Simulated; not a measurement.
# CrSi8Mo3: further runs on a relaxed guess, part 4 of 4

This session takes a relaxed cell of CrSi8Mo3 and sets out to compute bands, density of states and charges, tighten the relaxation, test it by its phonons and see how the gap depends on the functional.

DFT PBE, scalar-relativistic, plane waves, PAW.

**8. The same geometry with PBEsol**

Input file input.yaml:

```yaml
crystal:
  lattice:
    - [4.5096725365, 0.0, 0.0]
    - [0.0, 4.5096725365, 0.0]
    - [0.0, 0.0, 7.7968970202]
  atoms:
    - { symbol: Cr, position: [0.0, 0.0, 0.0] }
    - { symbol: Si, position: [0.0, 0.0, 0.6702970005] }
    - { symbol: Si, position: [0.0, 0.5, 0.1615475058] }
    - { symbol: Si, position: [0.5, 0.0, 0.1615475058] }
    - { symbol: Si, position: [0.5, 0.5, 0.6657772631] }
    - { symbol: Si, position: [0.0, 0.0, 0.3297029995] }
    - { symbol: Si, position: [0.0, 0.5, 0.8384524942] }
    - { symbol: Si, position: [0.5, 0.0, 0.8384524942] }
    - { symbol: Si, position: [0.5, 0.5, 0.3342227369] }
    - { symbol: Mo, position: [0.0, 0.5, 0.5] }
    - { symbol: Mo, position: [0.5, 0.0, 0.5] }
    - { symbol: Mo, position: [0.5, 0.5, 0.0] }
basis:
  ecutwfc: 420
kpoints:
  mp_grid: { grid: [8, 8, 6] }
  band_path:
    path:
      - [[0.0, 0.0, 0.0], [0.0, 0.5, 0.0], [0.5, 0.5, 0.0], [0.0, 0.0, 0.0], [0.0, 0.0, 0.5], [0.0, 0.5, 0.5], [0.5, 0.5, 0.5], [0.0, 0.0, 0.5]]
      - [[0.0, 0.5, 0.0], [0.0, 0.5, 0.5]]
      - [[0.5, 0.5, 0.0], [0.5, 0.5, 0.5]]
    npoints: 10
hamiltonian:
  xc: pbesol
scf:
  occupations: { method: gaussian, width: 0.1 }
  n_extra_bands: 30
output:
  forces: true
  stress: true
  eigenvalues: true
  populations: true
  dos: { projected: true, de: 0.02, nscf_kmesh: { grid: [10, 10, 8] } }
  bader: false
  write_density: true
  write_potential: true
  elf: true
  volumetric_format: npy
```

On the command line:

```console
$ dft run input.yaml --threads 1 --pin off --max-ram 2560MiB --backend cpu --events-out ev --progress --plain --runs-dir out
```

Log:

```text
Warning: RAYON_NUM_THREADS=1 ignored (pool sized by the plan → 1); use --threads N
scf.n_extra_bands = 30 over 44 filled bands (N_el = 88.0): the run solves 74 bands
Engine: dft, x86_64-unknown-linux-gnu
Pseudopotentials: kind: paw
Pseudopotential: Cr, paw, valence charge 14, recommended cutoff 420 eV (normal), Cr.paw
Pseudopotential: Si, paw, valence charge 4, recommended cutoff 420 eV (normal), Si.paw
Pseudopotential: Mo, paw, valence charge 14, recommended cutoff 420 eV (normal), Mo.paw
Functional definition: PBEsol
  exchange = pbesol_x
  correlation = pbesol_c
Crystal: 12 atoms, lattice volume = 158.567 Å³
Basis set: ecut = 420 eV, 3083 PW (Γ), exchange–correlation on 64×64×108 points (8 copies of the dense FFT grid, shifted against one another)
Bands: 74, of which v1, the nominal top of the filled ones, is band 44 counted from 1 (43 counted from 0)
Symmetry: 16 space group operations
Space group: P4/mmm (ITA 123), of the structure as read, at distance tolerance 5.4e-5 Å
k-points: 60 of 384
Non-local potential: Cr, projectors of the file, l = 0: 3, l = 1: 2, l = 2: 3, l = 3: 1
Non-local potential: Si, projectors of the file, l = 0: 2, l = 1: 2, l = 2: 2
Non-local potential: Mo, projectors of the file, l = 0: 3, l = 1: 2, l = 2: 2, l = 3: 1
PAW form: soft (Blöchl's): semilocal exchange-correlation on the pseudo side does not see the compensation charge
PAW frozen core: Cr, regenerated for the run's functional, and the local potential with it (the file was generated under x = pbe(κ = 0.804, μ = 0.2195149727645171), c = pbe(β = 0.06672455060314922))
PAW frozen core: Si, regenerated for the run's functional, and the local potential with it (the file was generated under x = pbe(κ = 0.804, μ = 0.2195149727645171), c = pbe(β = 0.06672455060314922))
PAW frozen core: Mo, regenerated for the run's functional, and the local potential with it (the file was generated under x = pbe(κ = 0.804, μ = 0.2195149727645171), c = pbe(β = 0.06672455060314922))
PAW one-centre angular grid: Cr, 590 points (default); XC on 64 Gauss nodes
PAW one-centre angular grid: Si, 110 points (default); XC on 64 Gauss nodes
PAW one-centre angular grid: Mo, 590 points (default); XC on 64 Gauss nodes
Initial density: superposition of atomic densities (neutral atoms: chi_scale 0, normalization atom), corrected by the library's trained network
Initial wavefunctions: pseudopotential atomic-orbital guess
Functional: x = pbesol(κ = 0.804, μ = 0.12345679012345678), c = pbesol(β = 0.046)
SCF iter   1: F=—  HF=-23020.137513 eV  |F-HF|=—  |Δ(HF+E_count)|=         —  Δρ=5.52e-3  dr2=5.67e-2  ethr=1.77e-3  ⟨swp⟩=5.7  Hψ=18613  notcnv=0  defer=402
preconditioner: auto → Kerker (q_TF=auto, 2.473 Å⁻¹)  [metal: Δε(μ)=0.060 eV  Ē_g=9.520 eV  σ=0.100 eV  W_gap=0.33  n_scr=38 (ndim 8)  ℏωp=22.1 eV  f_vac=0.000  D(μ)=1.03/eV (n_scr^D=2)]
SCF iter   2: F=—  HF=-23020.130893 eV  |F-HF|=—  |Δ(HF+E_count)|=   6.62e-3  Δρ=2.95e-3  dr2=1.84e-2  ethr=6.45e-5  ⟨swp⟩=1.0  Hψ=5161  notcnv=0  defer=509
SCF iter   3: F=—  HF=-23020.127681 eV  |F-HF|=—  |Δ(HF+E_count)|=   3.21e-3  Δρ=5.69e-4  dr2=9.11e-4  ethr=2.09e-5  ⟨swp⟩=2.0  Hψ=4075  notcnv=0  defer=509
SCF iter   4: F=—  HF=-23020.127573 eV  |F-HF|=—  |Δ(HF+E_count)|=   1.08e-4  Δρ=1.46e-4  dr2=7.21e-5  ethr=1.04e-6  ⟨swp⟩=2.2  Hψ=3976  notcnv=0  defer=509
SCF iter   5: F=—  HF=-23020.127488 eV  |F-HF|=—  |Δ(HF+E_count)|=   8.46e-5  Δρ=4.89e-5  dr2=5.69e-6  ethr=8.19e-8  ⟨swp⟩=2.2  Hψ=4811  notcnv=0  defer=509
SCF iter   6: F=—  HF=-23020.127488 eV  |F-HF|=—  |Δ(HF+E_count)|=   6.45e-7  Δρ=8.26e-6  dr2=1.73e-7  ethr=6.46e-9  ⟨swp⟩=2.0  Hψ=3720  notcnv=0  defer=510
SCF iter   7: F=-23020.127488 eV  HF=-23020.127488 eV  |F-HF|=2.18e-8  |Δ(HF+E_count)|=   2.06e-8  Δρ=2.66e-6  dr2=2.21e-8  ethr=1.14e-10  ⟨swp⟩=15.1  Hψ=29901  notcnv=0
SCF 1 converged in 7 iterations: F = -23020.127488 eV  dr2 = 2.21e-8
NSCF: frozen V_eff on 93 k-points
NSCF: frozen V_eff on 105 k-points
SCF converged after 7 iterations
Free energy (F): -23020.127488 eV
Harris-Foulkes:  -23020.127488 eV  (|F-HF|=2.18e-8)
Internal energy: -23020.122617 eV  (E = F + TS)
E sigma→0 (E₀):  -23020.125052 eV
Entropy (-TS):   -0.004870 eV (-0.406 meV/atom)
Fermi energy:    15.423697 eV
--- Per-component energies (eV) ---
  E_band       = -295.498266
  E_kinetic    = 2024.539417
  E_local      = -5258.633354  (includes V_loc(G=0)·N_el)
  E_nonlocal   = 713.986801
  E_hartree    = 2090.835980
  E_xc         = -1141.683798
  E_vxc        = -1262.068542  (∫ρ·V_xc dr)
  E_paw        = -14590.249311  (= ΣΔE_a)
  E_vpaw       = -694.999017  (= ΣTr[D̂ρ^β])
  E_aug_tail   = 0.000506  (compensation charges beyond the density's cutoff)
  E_ewald      = -6859.959242
  E_core_change = 1.040383  (= ΣΔE_core)
  E_smearing   = -0.004870  (= −TS)
  E_closure    = -0.000000  (closes the sum)
  Σ components = -23020.127488   (vs F -23020.127488, Δ=0.00e0)
--- Forces (eV/Å), atoms counted from 1 ---
  atom   1  Cr    -0.00000000    -0.00000000     0.00000000
  atom   2  Si     0.00000000     0.00000000    -0.05399981
  atom   3  Si     0.00000000     0.00000000    -0.03786172
  atom   4  Si     0.00000000     0.00000000    -0.03786172
  atom   5  Si     0.00000000     0.00000000    -0.04975308
  atom   6  Si     0.00000000     0.00000000     0.05399981
  atom   7  Si     0.00000000     0.00000000     0.03786172
  atom   8  Si     0.00000000     0.00000000     0.03786172
  atom   9  Si     0.00000000     0.00000000     0.04975308
  atom  10  Mo     0.00000000    -0.00000000     0.00000000
  atom  11  Mo     0.00000000    -0.00000000     0.00000000
  atom  12  Mo     0.00000000     0.00000000     0.00000000
  max |Σ_I F_I| component: 4.16e-17 eV/Å
--- Stress (GPa, compression-positive) ---
       -4.881737       0.000000       0.000000
        0.000000      -4.881737       0.000000
        0.000000       0.000000      -4.935154
  P = ⅓ Tr σ = -4.8995 GPa (-48.995 kbar)
--- Band table (eV; the first three rows and the last of 60) ---
  k-point 0: bands = ["-55.8299", "-45.1681", "-45.1561", "-45.1302", "-27.3645", "-27.3645", "-27.2534", "-19.4831", "-19.4831", "-19.4043", "-19.4043", "-19.3748", "-19.3344", "-19.3096", "-19.2570", "-19.2570", "1.9604", "3.8241", "5.3150", "6.4227", "6.5443", "8.9040", "8.9040", "9.1910", "9.6883", "9.6883", "10.2115", "10.3859", "11.1168", "11.1798", "12.0456", "12.0672", "12.5382", "12.5382", "12.7743", "13.0901", "13.0901", "13.4090", "13.9823", "13.9823", "14.9334", "14.9334", "15.0122", "15.0122", "15.5570", "15.9730", "16.7979", "17.1915", "17.8144", "18.1535", "18.2530", "18.2532", "18.2532", "18.7166", "18.7315", "18.9143", "18.9143", "19.0235", "19.2620", "19.8134", "20.2017", "20.2017", "20.2540", "20.2540", "20.4495", "20.4939", "20.8550", "21.3216", "22.9241", "23.1843", "23.6012", "24.2369", "24.2369", "24.5788"]
  k-point 1: bands = ["-55.8299", "-45.1681", "-45.1561", "-45.1302", "-27.3645", "-27.3645", "-27.2534", "-19.4831", "-19.4831", "-19.4043", "-19.4043", "-19.3742", "-19.3349", "-19.3096", "-19.2570", "-19.2570", "2.0332", "3.5435", "5.6709", "6.4470", "6.5692", "8.8408", "8.9387", "8.9387", "9.6289", "9.6289", "9.9362", "9.9733", "11.5580", "11.6606", "12.0620", "12.4084", "12.6363", "12.6363", "12.7484", "13.1172", "13.1172", "13.4467", "13.9258", "13.9258", "14.4161", "14.4161", "15.5586", "15.5944", "15.5944", "15.9712", "16.7782", "16.7961", "17.4522", "17.8144", "18.0507", "18.2540", "18.2540", "18.3425", "18.6455", "18.6455", "18.8650", "19.3770", "19.4170", "19.8187", "19.9663", "20.0476", "20.0476", "20.6282", "20.6282", "20.8043", "21.0628", "21.4926", "23.2686", "23.6352", "23.7637", "23.7637", "23.9681", "24.6700"]
  k-point 2: bands = ["-55.8299", "-45.1681", "-45.1561", "-45.1302", "-27.3645", "-27.3645", "-27.2534", "-19.4831", "-19.4831", "-19.4043", "-19.4043", "-19.3731", "-19.3361", "-19.3096", "-19.2570", "-19.2570", "2.2478", "3.0510", "6.3257", "6.5624", "6.6223", "8.1059", "9.0300", "9.0300", "9.4907", "9.4907", "9.5352", "9.5594", "12.0986", "12.2200", "12.4340", "12.6931", "12.8806", "12.8806", "13.0142", "13.1976", "13.1976", "13.5112", "13.7557", "13.7557", "13.9746", "13.9746", "15.5622", "15.9673", "16.0223", "16.2723", "16.2723", "16.4797", "16.7929", "17.4990", "17.7266", "17.7266", "17.8144", "18.2709", "18.4708", "18.7736", "18.7736", "19.2406", "19.6750", "19.6750", "19.6952", "19.8479", "20.4762", "20.7407", "21.0166", "21.3171", "21.3171", "21.7388", "22.9341", "22.9341", "24.2481", "24.8006", "25.0156", "25.3220"]
  k-point 59: bands = ["-55.8299", "-45.1558", "-45.1488", "-45.1488", "-27.3658", "-27.3658", "-27.2531", "-19.5329", "-19.5158", "-19.4130", "-19.4130", "-19.3387", "-19.3387", "-19.3343", "-19.2379", "-19.2243", "5.7249", "5.7249", "5.8524", "5.8697", "5.9506", "5.9606", "6.0053", "6.0053", "10.3251", "10.6804", "10.6804", "10.7811", "10.8255", "10.8255", "10.8847", "10.9859", "12.7328", "12.9165", "12.9165", "12.9413", "13.0943", "13.0943", "13.3722", "13.5736", "14.9562", "14.9807", "14.9807", "15.0021", "16.6070", "17.0835", "17.7196", "17.7196", "18.5836", "18.5836", "18.6455", "18.8548", "18.9117", "18.9117", "19.1543", "19.4674", "19.7246", "19.7246", "19.8491", "19.8520", "20.7390", "20.9635", "20.9635", "21.0526", "21.0569", "21.6637", "21.6637", "21.9786", "22.1923", "22.6051", "22.7653", "22.7653", "24.6295", "25.2156"]
--- Löwdin populations: 12 sites ---
  site symbol       q [e]
     0     Cr     13.9131
     1     Si      3.8772
     2     Si      3.8738
     3     Si      3.8738
     4     Si      3.8475
     5     Si      3.8772
     6     Si      3.8738
     7     Si      3.8738
     8     Si      3.8475
     9     Mo     14.0810
    10     Mo     14.0810
    11     Mo     14.1148
  spilling = 0.009835 (of n_electrons = 88.000000)
```

Wall time 1.7 min (1 thread of Intel Xeon Platinum 8488C (Sapphire Rapids), shared host); peak memory 1.1 GiB.

Site by site:

```
atom  Löwdin electrons
 Cr1             13.91
 Si2              3.88
 Si3              3.87
 Si4              3.87
 Si5              3.85
 Si6              3.88
 Si7              3.87
 Si8              3.87
 Si9              3.85
Mo10             14.08
Mo11             14.08
Mo12             14.11
```

The Löwdin counts miss 0.87 of the 88 electrons, which the atomic orbitals do not span, so they are no charges.

From bands.tsv, the levels nearest the Fermi level at the path's corners, in eV from the Fermi level:

| point | band 41 | band 42 | band 43 | band 44 | band 45 | band 46 | band 47 | band 48 |
| --- | --- | --- | --- | --- | --- | --- | --- | --- |
| Γ | -0.49 | -0.49 | -0.41 | -0.41 | 0.13 | 0.55 | 1.37 | 1.77 |
| X | -1.55 | -1.49 | -0.81 | -0.66 | 0.18 | 0.39 | 1.18 | 1.84 |
| M | -0.65 | -0.60 | -0.59 | -0.59 | 1.12 | 1.27 | 1.95 | 1.95 |
| Γ | -0.49 | -0.49 | -0.41 | -0.41 | 0.13 | 0.55 | 1.37 | 1.77 |
| Z | -1.58 | -1.58 | 0.14 | 0.20 | 0.54 | 0.58 | 1.37 | 1.54 |
| R | -1.92 | -1.90 | -1.88 | -1.64 | 1.03 | 1.21 | 1.49 | 1.52 |
| A | -0.47 | -0.44 | -0.44 | -0.42 | 1.18 | 1.66 | 2.30 | 2.30 |
| Z | -1.58 | -1.58 | 0.14 | 0.20 | 0.54 | 0.58 | 1.37 | 1.54 |
| X | -1.55 | -1.49 | -0.81 | -0.66 | 0.18 | 0.39 | 1.18 | 1.84 |
| R | -1.92 | -1.90 | -1.88 | -1.64 | 1.03 | 1.21 | 1.49 | 1.52 |
| M | -0.65 | -0.60 | -0.59 | -0.59 | 1.12 | 1.27 | 1.95 | 1.95 |
| A | -0.47 | -0.44 | -0.44 | -0.42 | 1.18 | 1.66 | 2.30 | 2.30 |

Counts of states by energy window (eV from the Fermi level), total and by projection:

```csv
from,to,total,Cr 3d,Si 3s,Si 3p,Mo 4d
-8,-7,2.45,0.09,0.87,0.90,0.52
-7,-6,2.67,0.09,0.40,1.47,0.59
-6,-5,4.74,0.14,0.27,3.15,0.96
-5,-4,3.24,0.15,0.49,1.59,0.83
-4,-3,6.08,0.37,0.68,2.28,2.35
-3,-2,13.24,1.25,0.62,4.70,6.15
-2,-1,8.42,2.16,0.28,2.81,2.87
-1,0,3.32,1.09,0.05,0.42,1.67
0,1,2.91,0.88,0.28,0.69,0.97
1,2,7.56,1.88,0.95,1.63,2.74
2,3,7.72,0.70,1.31,2.25,2.70
3,4,7.54,0.39,1.00,2.40,1.84
4,5,7.25,0.22,0.83,2.93,1.31
5,6,6.34,0.12,0.56,2.78,0.86
```

A further 44 or so states lie below the table's range.

Density in a lattice plane of the grid's cell (edges 4.51 and 7.80 Å, at 0.000 of the third edge), which holds Cr and Si and Mo.

Ten even steps from ' ' (0.07 e/Å³) to '@' (22.70 e/Å³):
```
==::                      ::
                            
                            
                            
                            
                            
                            
                            
            ::::::          
          ..::::::..        
            ::::::          
                            
                            
                            
                            
                            
                            
                            
==::                      ::
@@++..                  ..++
```
Columns run along the first of these edges and rows up along the second, over one cell in 14 and 20 even steps from the bottom left corner. Atoms in the plane (fractional): Cr at (0.00, 0.00), Si at (0.00, 0.67), Si at (0.50, 0.16), Si at (0.00, 0.33), Si at (0.50, 0.84), Mo at (0.50, 0.50).

ELF in the same plane.

Ten even steps from '0' (0.18) to '9' (0.95):
```
87303554553037
00026520256200
12356413146532
77656411146567
55666666666665
21465566655641
21464211124641
13652134312563
44421576751244
33312652562133
44421576751244
13652134312563
21464211124641
21465566655641
55666666666665
77656411146567
12356413146532
00026520256200
87303554553037
99501344431059
```
Columns run along the first of these edges and rows up along the second, over one cell in 14 and 20 even steps from the bottom left corner. Atoms in the plane (fractional): Cr at (0.00, 0.00), Si at (0.00, 0.67), Si at (0.50, 0.16), Si at (0.00, 0.33), Si at (0.50, 0.84), Mo at (0.50, 0.50).

Both are smooth fields of the valence electrons: close to the nuclei they are not physical.

Maxima of ELF outside the ion cores: 0.78 on the Si–Mo line, 0.9 Å from Si; 0.77 on the Si–Cr line, 1.0 Å from Si; 0.77 in the shell around Si, 0.8 Å from Si.

**9. Variant: symmetry.detect false**

Input file input.yaml:

```yaml
crystal:
  lattice:
    - [4.5096725365, 0.0, 0.0]
    - [0.0, 4.5096725365, 0.0]
    - [0.0, 0.0, 7.7968970202]
  atoms:
    - { symbol: Cr, position: [0.0, 0.0, 0.0] }
    - { symbol: Si, position: [0.0, 0.0, 0.6702970005] }
    - { symbol: Si, position: [0.0, 0.5, 0.1615475058] }
    - { symbol: Si, position: [0.5, 0.0, 0.1615475058] }
    - { symbol: Si, position: [0.5, 0.5, 0.6657772631] }
    - { symbol: Si, position: [0.0, 0.0, 0.3297029995] }
    - { symbol: Si, position: [0.0, 0.5, 0.8384524942] }
    - { symbol: Si, position: [0.5, 0.0, 0.8384524942] }
    - { symbol: Si, position: [0.5, 0.5, 0.3342227369] }
    - { symbol: Mo, position: [0.0, 0.5, 0.5] }
    - { symbol: Mo, position: [0.5, 0.0, 0.5] }
    - { symbol: Mo, position: [0.5, 0.5, 0.0] }
  symmetry: { detect: false }
basis:
  ecutwfc: 420
kpoints:
  mp_grid: { grid: [8, 8, 6] }
hamiltonian:
  xc: pbesol
scf:
  occupations: { method: gaussian, width: 0.1 }
output:
  forces: true
  eigenvalues: true
  stress: true
```

On the command line:

```console
$ dft run input.yaml --threads 1 --pin off --max-ram 2560MiB --backend cpu --events-out ev --progress --plain --runs-dir out
```

Log, shortened:

```text
Warning: RAYON_NUM_THREADS=1 ignored (pool sized by the plan → 1); use --threads N
[...]
Pseudopotentials: kind: paw
Pseudopotential: Cr, paw, valence charge 14, recommended cutoff 420 eV (normal), Cr.paw
Pseudopotential: Si, paw, valence charge 4, recommended cutoff 420 eV (normal), Si.paw
Pseudopotential: Mo, paw, valence charge 14, recommended cutoff 420 eV (normal), Mo.paw
Functional definition: PBEsol
[...]
Crystal: 12 atoms, lattice volume = 158.567 Å³
[...]
  atom   5  Si    -0.00000003    -0.00000001    -0.04974340
  atom   6  Si    -0.00000004     0.00000002     0.05397310
  atom   7  Si     0.00000003     0.00000002     0.03786523
  atom   8  Si    -0.00000002     0.00000002     0.03786522
[...]
--- Stress (GPa, compression-positive) ---
       -4.881705      -0.000000      -0.000000
       -0.000000      -4.881705      -0.000000
       -0.000000      -0.000000      -4.935170
  P = ⅓ Tr σ = -4.8995 GPa (-48.995 kbar)
--- Band table (eV; the first three rows and the last of 196) ---
[...]
```

Wall time 2.1 min (1 thread of Intel Xeon Platinum 8488C (Sapphire Rapids), shared host); peak memory 1.3 GiB.

```
    run     ending  energy change  pressure (GPa)  gap (eV)  force (eV/Å)  cycles     time
 step 8  converged              0            -4.9      0.00          0.05       7  1.7 min
variant  converged   0.0 meV/atom            -4.9      0.00          0.05       7  2.1 min
```

Energy and cycle count are those of the reference, so the change (use of symmetry) left the result and the number of cycles as they were.

**10. The levels side by side**

```
 level  gap (eV)  pressure (GPa)  CPU time  against the first
   PBE      0.00             0.0      98 s                × 1
PBEsol      0.00            -4.9   1.7 min                × 1
```

All at the geometry relaxed with the first.

**11. Results**

What follows sums up all 4 parts.

| quantity | value |
| --- | --- |
| gap | none (metal) |
| states at the Fermi level | 1.32 per eV per cell |
| gap (PBEsol) | none (metal) |
| states at the Fermi level (PBEsol) | 1.32 per eV per cell |

Bands cross the Fermi level: a metal at this level of theory. Of the projected weight within 0.25 eV of the Fermi level, the largest part is Mo 4d (43 %) and Cr 3d (28 %). All levels find a metal. At this fixed cell PBEsol gives -4.9 GPa, so it would relax to a smaller volume. Spin polarisation is off in the runs that give these values; a magnetic solution could lie lower.
